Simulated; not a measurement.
A first try at a dry run that shows the plan of Mg6ZnMo, space group Amm2, using the program, Python API.

The script, `run_plan.py`:
```python
from dataclasses import replace

import dft
from pymatgen.core import Lattice, Structure
from pymatgen.io.ase import AseAtomsAdaptor


def main() -> None:
    pmg_structure = Structure(
        Lattice([[4.820355, 0.0, 0.0], [0.0, 3.086587, 5.303008], [0.0, -3.086587, 5.303008]]),
        ["Mg", "Mg", "Mg", "Mg", "Mg", "Mg", "Zn", "Mo"],
        [
            [0.0, 0.355227, 0.826213],
            [0.0, 0.826213, 0.355227],
            [0.0, 0.333414, 0.333414],
            [0.5, 0.158466, 0.673108],
            [0.5, 0.673108, 0.158466],
            [0.5, 0.165593, 0.165593],
            [0.0, 0.818208, 0.818208],
            [0.5, 0.669771, 0.669771],
        ],
    )
    mg6znmo = dft.Crystal.from_ase(AseAtomsAdaptor.get_atoms(pmg_structure))

    base = (
        mg6znmo.calculation()
        .occupations("fermi_dirac", width=0.15)
        .basis(19 * dft.Ha)
        .functional("pbe")
        .kpoints(4.5, 4, 4)
    )
    for repeats in [(1, 1, 1), (2, 1, 1), (2, 2, 1)]:
        told = replace(base, crystal=mg6znmo.supercell(*repeats)).session().plan(dry_run=True).describe()
        print(repeats, "bands", told.n_bands, "plane waves", tuple(told.n_pw_range), "k-points", len(told.kweights), "grid", tuple(told.fft_dense), "symmetry operations", told.n_sym_ops)


if __name__ == "__main__":
    main()
```

```console
$ python run_plan.py
Traceback (most recent call last):
  File "run_plan.py", line 38, in <module>
    main()
    ~~~~^^
  File "run_plan.py", line 30, in main
    .kpoints(4.5, 4, 4)
     ~~~~~~~^^^^^^^^^^^
  ...
dft.errors.InputError: .kpoints: mesh[0] is a whole number (an int, never a float), got 4.5
```
(Library frames cut from the traceback.)

Find the fault and give the corrected script.

The fault: a mesh division isn't a whole number. Mended:

```diff
--- before
+++ after
@@ -29,3 +29,3 @@
         .functional("pbe")
-        .kpoints(4.5, 4, 4)
+        .kpoints(5, center="gamma")
     )
```

After the fix:

```console
$ python run_plan.py
(1, 1, 1) bands 52 plane waves (4186, 4241) k-points 27 grid (36, 48, 48) symmetry operations 4
(2, 1, 1) bands 104 plane waves (8406, 8458) k-points 27 grid (72, 48, 48) symmetry operations 8
(2, 2, 1) bands 208 plane waves (16822, 16884) k-points 39 grid (72, 96, 48) symmetry operations 8
```

The structure comes from a database and needn't be a stable phase.
